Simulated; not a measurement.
# BAs: rattled cells

Aim: for BAs, see what random moves of the atoms cost.

Computed with an electronic-structure code (DFT PBE, scalar-relativistic, plane waves, PAW, unless a step's input says otherwise).

1 further run of the same task is left out (for a known fault of the program).

## Step 1: Starting point

It takes space group F-43m (No. 216, cubic). Conventional cell: a = 4.777 Å, b = 4.777 Å, c = 4.777 Å, α = 90.00°, β = 90.00°, γ = 90.00°. B (site symmetry -43m) is surrounded by 4 As at 2.07 Å. As (site symmetry -43m) has 4 B at 2.07 Å as nearest neighbours.

As a file:

```xyz
8
Lattice="4.7770 0.0000 0.0000 0.0000 -4.7770 0.0000 0.0000 0.0000 -4.7770" Properties=species:S:1:pos:R:3 pbc="T T T"
B     0.0000   -2.3885   -2.3885
B     2.3885    0.0000   -2.3885
B     2.3885   -2.3885    0.0000
B     0.0000    0.0000    0.0000
As    3.5827   -3.5827   -3.5827
As    1.1943   -1.1943   -3.5827
As    1.1943   -3.5827   -1.1943
As    3.5827   -1.1943   -1.1943
```

No relaxation comes first: the listed cell is the starting point.

## Step 2: The reference cell

The cell is repeated 4 times, 8 atoms in all. Reference values: F = -20048.4020 eV; pressure 2.77 GPa; largest force 0.000 eV/Å; gap on the mesh 1.19 eV. It was computed beforehand with the settings of the runs below.

## Step 3: Next: rattled cells

All atoms are moved at random with no net shift, in some cells together with a random strain.

## Step 4: Point rms move = 0.251 Å

Input file input.yaml:

```yaml
crystal:
  lattice:
    - [4.7729970254, 0.1550364979, 0.0448724971]
    - [-0.1550364979, -4.8146953315, -0.144875173]
    - [-0.0448724971, -0.144875173, -4.6677852585]
  atoms:
    - { symbol: B, position: [-0.0064250185, 0.5135449772, 0.5018983414] }
    - { symbol: B, position: [0.4996879845, -0.0455476215, 0.5391350315] }
    - { symbol: B, position: [0.528860249, 0.5102865291, 0.0035755228] }
    - { symbol: B, position: [0.0299622345, 0.0555624942, -0.0417654562] }
    - { symbol: As, position: [0.7303283875, 0.7756196652, 0.7286494466] }
    - { symbol: As, position: [0.232390903, 0.2152990592, 0.711640455] }
    - { symbol: As, position: [0.2384026702, 0.6876170624, 0.2795222026] }
    - { symbol: As, position: [0.7467925897, 0.2876178341, 0.2773444563] }
basis:
  ecutwfc: 420
kpoints:
  mp_grid: { grid: [6, 6, 6] }
hamiltonian:
  xc: pbe
scf:
  occupations: { method: gaussian, width: 0.05 }
output:
  forces: true
  stress: true
  eigenvalues: true
  write_density: true
  write_potential: true
  elf: true
  volumetric_format: npy
```

Started as:

```sh
> dft run input.yaml --threads 2 --pin off --max-ram 5120MiB --backend cpu --events-out ev --progress --plain --runs-dir out
```

What it wrote, cut to the lines that bear on the results:

```text
Warning: RAYON_NUM_THREADS=2 ignored (pool sized by the plan → 2); use --threads N
[...]
Pseudopotentials: kind: paw
Pseudopotential: B, paw, valence charge 3, recommended cutoff 420 eV (normal), B.paw
Pseudopotential: As, paw, valence charge 15, recommended cutoff 420 eV (normal), As.paw
Functional definition: PBE
[...]
Crystal: 8 atoms, lattice volume = 107.048 Å³
Basis set: ecut = 420 eV, 2077 PW (Γ), exchange–correlation on 64×72×64 points (8 copies of the dense FFT grid, shifted against one another)
Bands: 44, of which v1, the nominal top of the filled ones, is band 36 counted from 1 (35 counted from 0)
Symmetry: 1 space group operations
Space group: P1 (ITA 1), of the structure as read, at distance tolerance 4.7e-5 Å
k-points: 112 of 216 (time reversal used)
[...]
SCF iter   1: F=—  HF=-20040.953265 eV  |F-HF|=—  |Δ(HF+E_count)|=         —  Δρ=3.44e-3  dr2=1.27e-2  ethr=1.77e-3  ⟨swp⟩=6.9  Hψ=19615  notcnv=0  defer=11
[...]
SCF iter   7: F=-20040.955058 eV  HF=-20040.955058 eV  |F-HF|=4.49e-9  |Δ(HF+E_count)|=   1.36e-7  Δρ=3.65e-6  dr2=1.85e-8  ethr=1.39e-10  ⟨swp⟩=12.5  Hψ=31160  notcnv=0
[...]
SCF converged after 7 iterations
Free energy (F): -20040.955058 eV
[...]
E sigma→0 (E₀):  -20040.954969 eV
Entropy (-TS):   -0.000178 eV (-0.022 meV/atom)
Fermi energy:    11.617639 eV
[...]
--- Forces (eV/Å), atoms counted from 1 ---
  atom   1  B     -3.53990709     2.22740694    -4.34850101
  atom   2  B     -6.64489570    -6.09328950     7.49500467
  atom   3  B     -2.48296284     0.80369140     0.03901261
  atom   4  B     -7.45520481     6.46137872    -9.00168585
  atom   5  As     8.14421932     4.74177362    -6.76215208
  atom   6  As     7.28666822    -5.64236111     3.84539584
  atom   7  As     5.10277565    -6.49208009     6.26910200
  atom   8  As    -0.41067391     3.99345700     2.46380785
[...]
--- Stress (GPa, compression-positive) ---
       31.580526      -8.901050       3.054890
       -8.901050      16.287481     -24.998567
        3.054890     -24.998566      29.027012
  P = ⅓ Tr σ = 25.6317 GPa (256.317 kbar)
--- Band table (eV; the first three rows and the last of 112) ---
[...]
```

It took 88 s on 2 threads of AMD EPYC (Zen 3), shared host; peak memory 0.64 GiB.

Density in a lattice plane of the grid's cell (edges 4.78 and 4.67 Å, at 0.510 of the third edge), which holds B.

Ten even steps from '0' (0.04 e/Å³) to '9' (0.95 e/Å³):
```
000000112456556753210000
000000012345667643210000
000000011234555433210000
000000111223333332211100
111111111111222222211111
222221111111111111222222
444322111000000111223344
666542211000000011234566
467653211000000001234675
258864321000000011235774
689975432100000011245786
899976542210000112345788
788887653211111122345567
556678764322111223344444
334567765432223333333333
122345554444444444332221
111223444455566654322111
000112234556667764321100
000011223566446764311000
000000123465325764210000
```
Columns run along the first of these edges and rows up along the second, over one cell in 24 and 20 even steps from the bottom left corner. Atoms in the plane (fractional): B at (0.99, 0.50), B at (0.53, 0.00).

ELF in the same plane.

Values, 12 rows by 12 columns:
```
0.02 0.03 0.08 0.26 0.57 0.59 0.28 0.43 0.67 0.46 0.15 0.04
0.10 0.09 0.13 0.26 0.51 0.66 0.68 0.72 0.67 0.43 0.23 0.13
0.41 0.37 0.31 0.29 0.36 0.43 0.47 0.51 0.46 0.40 0.42 0.44
0.60 0.62 0.53 0.33 0.22 0.17 0.16 0.21 0.29 0.44 0.64 0.68
0.15 0.47 0.61 0.36 0.16 0.07 0.05 0.08 0.19 0.45 0.67 0.45
0.01 0.32 0.68 0.46 0.21 0.09 0.04 0.05 0.17 0.47 0.65 0.18
0.26 0.71 0.75 0.55 0.38 0.23 0.09 0.10 0.26 0.56 0.75 0.54
0.65 0.75 0.67 0.56 0.52 0.43 0.23 0.26 0.39 0.52 0.68 0.69
0.47 0.56 0.56 0.58 0.64 0.63 0.47 0.54 0.57 0.49 0.47 0.46
0.20 0.35 0.50 0.63 0.77 0.76 0.61 0.71 0.77 0.58 0.35 0.21
0.07 0.17 0.39 0.62 0.77 0.68 0.20 0.40 0.75 0.61 0.28 0.10
0.03 0.05 0.15 0.39 0.63 0.42 0.00 0.05 0.58 0.50 0.17 0.05
```
Columns run along the first of these edges and rows up along the second, over one cell in 12 and 12 even steps from the bottom left corner. Atoms in the plane (fractional): B at (0.99, 0.50), B at (0.53, 0.00).

Both are smooth fields of the valence electrons: close to the nuclei they are not physical.

The highest ELF values outside the cores: 0.91 on the B–As line, 0.8 Å from B.

## Step 5: rms move = 0.626 Å

Input file input.yaml:

```yaml
crystal:
  lattice:
    - [4.7923234258, 0.0322784845, -0.0147412568]
    - [-0.0322784845, -4.8365890538, 0.0276928196]
    - [0.0147412568, 0.0276928196, -4.7215496018]
  atoms:
    - { symbol: B, position: [0.0894700471, 0.559378278, 0.4577691179] }
    - { symbol: B, position: [0.3173250557, -0.1002771798, 0.5541373217] }
    - { symbol: B, position: [0.5613628889, 0.5288347507, -0.0149574227] }
    - { symbol: B, position: [-0.0488161365, 0.0128697052, 0.1514566758] }
    - { symbol: As, position: [0.7652285092, 0.7206453415, 0.7865580205] }
    - { symbol: As, position: [0.2130373286, 0.3257018806, 0.733466765] }
    - { symbol: As, position: [0.2772885704, 0.6456754845, 0.1263538046] }
    - { symbol: As, position: [0.8251037368, 0.3071717393, 0.2052157172] }
basis:
  ecutwfc: 420
kpoints:
  mp_grid: { grid: [6, 6, 6] }
hamiltonian:
  xc: pbe
scf:
  occupations: { method: gaussian, width: 0.05 }
output:
  forces: true
  stress: true
  eigenvalues: true
```

Started as:

```sh
> dft run input.yaml --threads 2 --pin off --max-ram 5120MiB --backend cpu --events-out ev --progress --plain --runs-dir out
```

What it wrote, cut to the lines that bear on the results:

```text
[...]
SCF converged after 8 iterations
Free energy (F): -20032.397168 eV
[...]
E sigma→0 (E₀):  -20032.395353 eV
Entropy (-TS):   -0.003631 eV (-0.454 meV/atom)
Fermi energy:    11.137817 eV
[...]
--- Forces (eV/Å), atoms counted from 1 ---
  atom   1  B     -1.97323673    -1.81601972    -1.50788834
  atom   2  B      0.24021383    -0.04114253     0.21626234
  atom   3  B      2.97844919    10.45293792    -0.76371036
  atom   4  B      5.46463032    13.13272466     3.52530418
  atom   5  As     4.95168611    -9.22955125     7.00255161
  atom   6  As     2.25920941     5.29043259    -0.30055551
  atom   7  As    -7.85337657    -8.33448786    -3.80412057
  atom   8  As    -6.06751775    -9.45475959    -4.36789529
[...]
--- Stress (GPa, compression-positive) ---
       40.938382       8.938198      26.531350
        8.938198      47.129224     -13.307395
       26.531352     -13.307395      32.495937
  P = ⅓ Tr σ = 40.1878 GPa (401.878 kbar)
--- Band table (eV; the first three rows and the last of 112) ---
[...]
```

Run time: 68 s. Hardware: 2 threads of AMD EPYC (Zen 3), shared host; peak memory 0.64 GiB.

## Step 6: Changing settings: basis.precision f64, xc_grid 2, eigensolver.kind davidson, accuracy low, ecutwfc left out

Changes to input.yaml since step 5:

```diff
@@ -15,3 +15,4 @@
 basis:
-  ecutwfc: 420
+  precision: f64
+  xc_grid: 2
 kpoints:
@@ -22,5 +23,7 @@
   occupations: { method: gaussian, width: 0.05 }
+  eigensolver: { kind: davidson }
 output:
   forces: true
+  eigenvalues: true
   stress: true
-  eigenvalues: true
+accuracy: low
```

Started as:

```sh
> dft run input.yaml --threads 2 --pin off --max-ram 5120MiB --backend cpu --events-out ev --progress --plain --runs-dir out
```

What it wrote, cut to the lines that bear on the results:

```text
Warning: RAYON_NUM_THREADS=2 ignored (pool sized by the plan → 2); use --threads N
[...]
[... 4 set-up lines as earlier in the session ...]
[...]
Crystal: 8 atoms, lattice volume = 109.429 Å³
Basis set: ecut = 420 eV, 2129 PW (Γ), exchange–correlation on 72×72×64 points (8 copies of the dense FFT grid, shifted against one another)
Bands: 44, of which v1, the nominal top of the filled ones, is band 36 counted from 1 (35 counted from 0)
[... 1 set-up line as earlier in the session ...]
Space group: P1 (ITA 1), of the structure as read, at distance tolerance 4.8e-5 Å
k-points: 112 of 216 (time reversal used)
[...]
SCF converged after 8 iterations
Free energy (F): -20032.397168 eV
[...]
E sigma→0 (E₀):  -20032.395353 eV
Entropy (-TS):   -0.003630 eV (-0.454 meV/atom)
Fermi energy:    11.137813 eV
[...]
--- Forces (eV/Å), atoms counted from 1 ---
  atom   1  B     -1.97322545    -1.81600361    -1.50788500
  atom   2  B      0.24022332    -0.04115961     0.21624143
  atom   3  B      2.97849745    10.45288823    -0.76365135
  atom   4  B      5.46461093    13.13271233     3.52531699
  atom   5  As     4.95165529    -9.22953114     7.00252296
  atom   6  As     2.25921488     5.29042900    -0.30056718
  atom   7  As    -7.85337203    -8.33447267    -3.80410524
  atom   8  As    -6.06751430    -9.45475653    -4.36788778
[...]
--- Stress (GPa, compression-positive) ---
       40.938330       8.938242      26.531282
        8.938238      47.129132     -13.307312
       26.531280     -13.307312      32.495918
  P = ⅓ Tr σ = 40.1878 GPa (401.878 kbar)
--- Band table (eV; the first three rows and the last of 112) ---
[...]
```

It took 2.5 min on 2 threads of AMD EPYC (Zen 3), shared host; peak memory 0.55 GiB.

| run | ending | energy change | pressure (GPa) | gap (eV) | force (eV/Å) | cycles | time |
| --- | --- | --- | --- | --- | --- | --- | --- |
| step 5 | converged | 0 | 40.2 | 0.00 | 14.65 | 8 | 68 s |
| variant | converged | 0.0 meV/atom | 40.2 | 0.00 | 14.65 | 8 | 2.5 min |

Energy and cycle count are those of the reference, so the change (arithmetic precision and solver) left the result and the number of cycles as they were. Cost: 2.5 min against 68 s.

## Step 7: Point rms move = 0.404 Å

Input file input.yaml:

```yaml
crystal:
  lattice:
    - [5.0112552636, 0.1598803704, 0.082194576]
    - [-0.1598803704, -4.6995530497, -0.070197794]
    - [-0.082194576, -0.070197794, -4.8181422838]
  atoms:
    - { symbol: B, position: [-0.0665666286, 0.51888258, 0.5142515411] }
    - { symbol: B, position: [0.5852960049, 0.0458700475, 0.4148677524] }
    - { symbol: B, position: [0.546723783, 0.4286474855, -0.0231726504] }
    - { symbol: B, position: [-0.0121117818, 0.0352586216, 0.0333407288] }
    - { symbol: As, position: [0.7031185815, 0.7708384775, 0.7900989924] }
    - { symbol: As, position: [0.2316692702, 0.2705943886, 0.6916595596] }
    - { symbol: As, position: [0.2007719583, 0.6926208778, 0.3353913339] }
    - { symbol: As, position: [0.8110988123, 0.2372875214, 0.2435627422] }
basis:
  ecutwfc: 420
kpoints:
  mp_grid: { grid: [6, 6, 6] }
hamiltonian:
  xc: pbe
scf:
  occupations: { method: gaussian, width: 0.05 }
output:
  forces: true
  stress: true
  eigenvalues: true
  write_density: true
  write_potential: true
  elf: true
  volumetric_format: npy
```

Started as:

```sh
> dft run input.yaml --threads 2 --pin off --max-ram 5120MiB --backend cpu --events-out ev --progress --plain --runs-dir out
```

What it wrote, cut to the lines that bear on the results:

```text
Warning: RAYON_NUM_THREADS=2 ignored (pool sized by the plan → 2); use --threads N
[...]
[... 4 set-up lines as earlier in the session ...]
[...]
Crystal: 8 atoms, lattice volume = 113.293 Å³
Basis set: ecut = 420 eV, 2215 PW (Γ), exchange–correlation on 72×64×72 points (8 copies of the dense FFT grid, shifted against one another)
Bands: 44, of which v1, the nominal top of the filled ones, is band 36 counted from 1 (35 counted from 0)
[... 2 set-up lines as earlier in the session ...]
k-points: 112 of 216 (time reversal used)
[...]
SCF converged after 9 iterations
Free energy (F): -20038.044171 eV
[...]
E sigma→0 (E₀):  -20038.043347 eV
Entropy (-TS):   -0.001649 eV (-0.206 meV/atom)
Fermi energy:    10.702923 eV
[...]
--- Forces (eV/Å), atoms counted from 1 ---
  atom   1  B     -2.11157782     0.30264635    -4.47243688
  atom   2  B    -10.59204901     8.29045881    -8.80940622
  atom   3  B     -2.80024557    -0.98862057     0.47859214
  atom   4  B      5.19144196     6.09220842     5.27517567
  atom   5  As     1.84683388    -1.61915427     1.38039712
  atom   6  As     1.43345529     2.33748543    -3.06910346
  atom   7  As     5.72455388    -5.87036909     6.36453747
  atom   8  As     1.30756716    -8.54467780     2.85226495
[...]
--- Stress (GPa, compression-positive) ---
       19.988161     -12.476770      15.484867
      -12.476770      22.752732      -4.839604
       15.484866      -4.839603      14.818128
  P = ⅓ Tr σ = 19.1863 GPa (191.863 kbar)
--- Band table (eV; the first three rows and the last of 112) ---
[...]
```

Run time: 2 min. Hardware: 2 threads of AMD EPYC (Zen 3), shared host; peak memory 0.66 GiB.

Density in a lattice plane of the grid's cell (edges 5.01 and 4.82 Å, at 0.035 of the third edge), which holds B.

Values in e/Å³, 12 rows by 12 columns:
```
0.60 0.50 0.30 0.15 0.08 0.05 0.06 0.09 0.15 0.25 0.41 0.57
0.33 0.34 0.29 0.21 0.12 0.08 0.08 0.12 0.19 0.25 0.28 0.31
0.18 0.25 0.31 0.28 0.18 0.11 0.11 0.17 0.23 0.23 0.18 0.16
0.11 0.20 0.29 0.30 0.22 0.16 0.18 0.25 0.27 0.21 0.13 0.09
0.08 0.14 0.22 0.25 0.22 0.22 0.31 0.42 0.40 0.25 0.12 0.07
0.07 0.10 0.14 0.17 0.21 0.30 0.50 0.57 0.61 0.38 0.17 0.09
0.10 0.09 0.11 0.13 0.19 0.35 0.55 0.34 0.79 0.61 0.29 0.15
0.18 0.13 0.12 0.12 0.16 0.28 0.53 0.73 0.99 0.75 0.46 0.28
0.37 0.25 0.16 0.11 0.11 0.16 0.31 0.52 0.66 0.64 0.59 0.50
0.69 0.45 0.23 0.11 0.07 0.08 0.13 0.21 0.32 0.45 0.64 0.79
0.54 0.59 0.29 0.12 0.05 0.04 0.06 0.10 0.16 0.32 0.63 0.83
0.38 0.60 0.31 0.13 0.06 0.04 0.05 0.07 0.13 0.26 0.53 0.65
```
Columns run along the first of these edges and rows up along the second, over one cell in 12 and 12 even steps from the bottom left corner. Atoms in the plane (fractional): B at (0.59, 0.41), B at (0.99, 0.03).

ELF in the same plane.

Ten even steps from ' ' (0.01) to '@' (0.84):
```
::==##%%%%##==::..            ..::--++**####==::
**##%%@@%%##++--::..        ..::--==++**######**
##%%%%%%%%##**==--..      ..::--==++++**########
**####%%%%##**++--::..  ..::--==++++++++++++++++
==++########****==--......--==++++++++==----::--
::==**########**++--::::::==++******++--::......
..--++**######**++==----==++######**++--::..    
..::==**********++++==++**##%%%%%%##++--..      
  ..--==++++++++++++++******####%%##**==::..    
  ....::------====++****++------++##**++--..    
    ......::::--==**##**--      --##%%**==::..  
............::--==**##**::      ++%%@@%%**==::..
::::........::::==**####==::::++%%@@@@##**++==--
++==----::::::::--++**##****##@@@@@@%%##**++++++
##****++==--::..::--==**##%%@@@@@@%%##******####
%%######**==::......::==++**######******##%%%%%%
****######++--..    ....::--========++**##%%%%##
..--++####++--..        ......::::--==**##%%++--
    ==####**--..              ....::==**##**::  
  ..==####**==::                ..::==**##++::  
```
Columns run along the first of these edges and rows up along the second, over one cell in 24 and 20 even steps from the bottom left corner. Atoms in the plane (fractional): B at (0.59, 0.41), B at (0.99, 0.03).

Both are smooth fields of the valence electrons: close to the nuclei they are not physical.

Outside the cores ELF peaks at 0.91 on the B–As line, 0.8 Å from B; 0.78 on the As–B line, 1.1 Å from As.

## Step 8: Variant: ecutwfc 51.4 Ry

Changes to input.yaml since step 7:

```diff
@@ -15,3 +15,3 @@
 basis:
-  ecutwfc: 420
+  ecutwfc: "51.4 Ry"
 kpoints:
@@ -24,7 +24,3 @@
   forces: true
+  eigenvalues: true
   stress: true
-  eigenvalues: true
-  write_density: true
-  write_potential: true
-  elf: true
-  volumetric_format: npy
```

Started as:

```sh
> dft run input.yaml --threads 2 --pin off --max-ram 5120MiB --backend cpu --events-out ev --progress --plain --runs-dir out
```

What it wrote, cut to the lines that bear on the results:

```text
Warning: RAYON_NUM_THREADS=2 ignored (pool sized by the plan → 2); use --threads N
[...]
[... 4 set-up lines as earlier in the session ...]
[...]
Crystal: 8 atoms, lattice volume = 113.293 Å³
Basis set: ecut = 699.3326265218916 eV, 4783 PW (Γ), exchange–correlation on 90×90×90 points (8 copies of the dense FFT grid, shifted against one another)
Bands: 44, of which v1, the nominal top of the filled ones, is band 36 counted from 1 (35 counted from 0)
[... 2 set-up lines as earlier in the session ...]
k-points: 112 of 216 (time reversal used)
[...]
SCF converged after 9 iterations
Free energy (F): -20038.054318 eV
[...]
E sigma→0 (E₀):  -20038.053493 eV
Entropy (-TS):   -0.001649 eV (-0.206 meV/atom)
Fermi energy:    10.702558 eV
[...]
--- Forces (eV/Å), atoms counted from 1 ---
  atom   1  B     -2.11080600     0.30254082    -4.47179049
  atom   2  B    -10.59112025     8.29004644    -8.80904363
  atom   3  B     -2.79989687    -0.98882055     0.47897762
  atom   4  B      5.19082208     6.09140244     5.27439220
  atom   5  As     1.84671043    -1.61875671     1.38033559
  atom   6  As     1.43333827     2.33712541    -3.06895047
  atom   7  As     5.72328077    -5.86959757     6.36375522
  atom   8  As     1.30765309    -8.54396193     2.85234493
[...]
--- Stress (GPa, compression-positive) ---
       19.979949     -12.475203      15.483181
      -12.475203      22.743914      -4.838399
       15.483181      -4.838397      14.810014
  P = ⅓ Tr σ = 19.1780 GPa (191.780 kbar)
--- Band table (eV; the first three rows and the last of 112) ---
[...]
```

Wall time 2.8 min (2 threads of AMD EPYC (Zen 3), shared host); peak memory 1 GiB.

| run | ending | energy change | pressure (GPa) | gap (eV) | force (eV/Å) | cycles | time |
| --- | --- | --- | --- | --- | --- | --- | --- |
| step 7 | converged | 0 | 19.2 | 0.00 | 16.08 | 9 | 2 min |
| variant | converged | -1.3 meV/atom | 19.2 | 0.00 | 16.08 | 9 | 2.8 min |

Changing the cutoff moves the energy by -1.3 meV/atom. More plane waves (699.333 against 420 eV) lower the energy, so the reference carries about that much basis error.

## Step 9: rms move = 0.548 Å

Input file input.yaml:

```yaml
crystal:
  lattice:
    - [4.777, 0.0, 0.0]
    - [0.0, -4.777, 0.0]
    - [0.0, 0.0, -4.777]
  atoms:
    - { symbol: B, position: [-0.0449770973, 0.5344257706, 0.554182028] }
    - { symbol: B, position: [0.4873549652, 0.0434758592, 0.4831629118] }
    - { symbol: B, position: [0.5843183697, 0.5595915698, -0.0504002473] }
    - { symbol: B, position: [-0.0774425904, 0.1029730979, -0.1161150308] }
    - { symbol: As, position: [0.7988605197, 0.7174489385, 0.7738967303] }
    - { symbol: As, position: [0.150746316, 0.1951301184, 0.8455746441] }
    - { symbol: As, position: [0.2810109932, 0.7150688414, 0.3111992508] }
    - { symbol: As, position: [0.820128524, 0.1318858043, 0.1984997131] }
basis:
  ecutwfc: 420
kpoints:
  mp_grid: { grid: [6, 6, 6] }
hamiltonian:
  xc: pbe
scf:
  occupations: { method: gaussian, width: 0.05 }
output:
  forces: true
  stress: true
  eigenvalues: true
```

Started as:

```sh
> dft run input.yaml --threads 2 --pin off --max-ram 5120MiB --backend cpu --events-out ev --progress --plain --runs-dir out
```

What it wrote, cut to the lines that bear on the results:

```text
[...]
SCF converged after 9 iterations
Free energy (F): -20014.065378 eV
[...]
E sigma→0 (E₀):  -20014.064087 eV
Entropy (-TS):   -0.002582 eV (-0.323 meV/atom)
Fermi energy:    10.919744 eV
[...]
--- Forces (eV/Å), atoms counted from 1 ---
  atom   1  B      9.64842124     9.16281934    12.10892168
  atom   2  B     -0.80800172     0.98906250    -0.08080950
  atom   3  B    -13.67717536     9.66650333   -12.45285047
  atom   4  B    -62.71600969    27.88754218    -1.20920947
  atom   5  As     2.11570325   -15.31597784     0.85568483
  atom   6  As    71.38454536   -28.65543320    15.56280283
  atom   7  As     0.39059059     0.07354520     0.52351351
  atom   8  As    -6.33800401    -3.80810720   -15.30802992
[...]
--- Stress (GPa, compression-positive) ---
      139.057930     -50.363096      49.110893
      -50.363106      47.224173      -4.573654
       49.110931      -4.573676      59.684812
  P = ⅓ Tr σ = 81.9890 GPa (819.890 kbar)
--- Band table (eV; the first three rows and the last of 112) ---
[...]
```

Run time: 1.7 min. Hardware: 2 threads of AMD EPYC (Zen 3), shared host; peak memory 0.64 GiB.

(Part 1 of 2 ends here.)
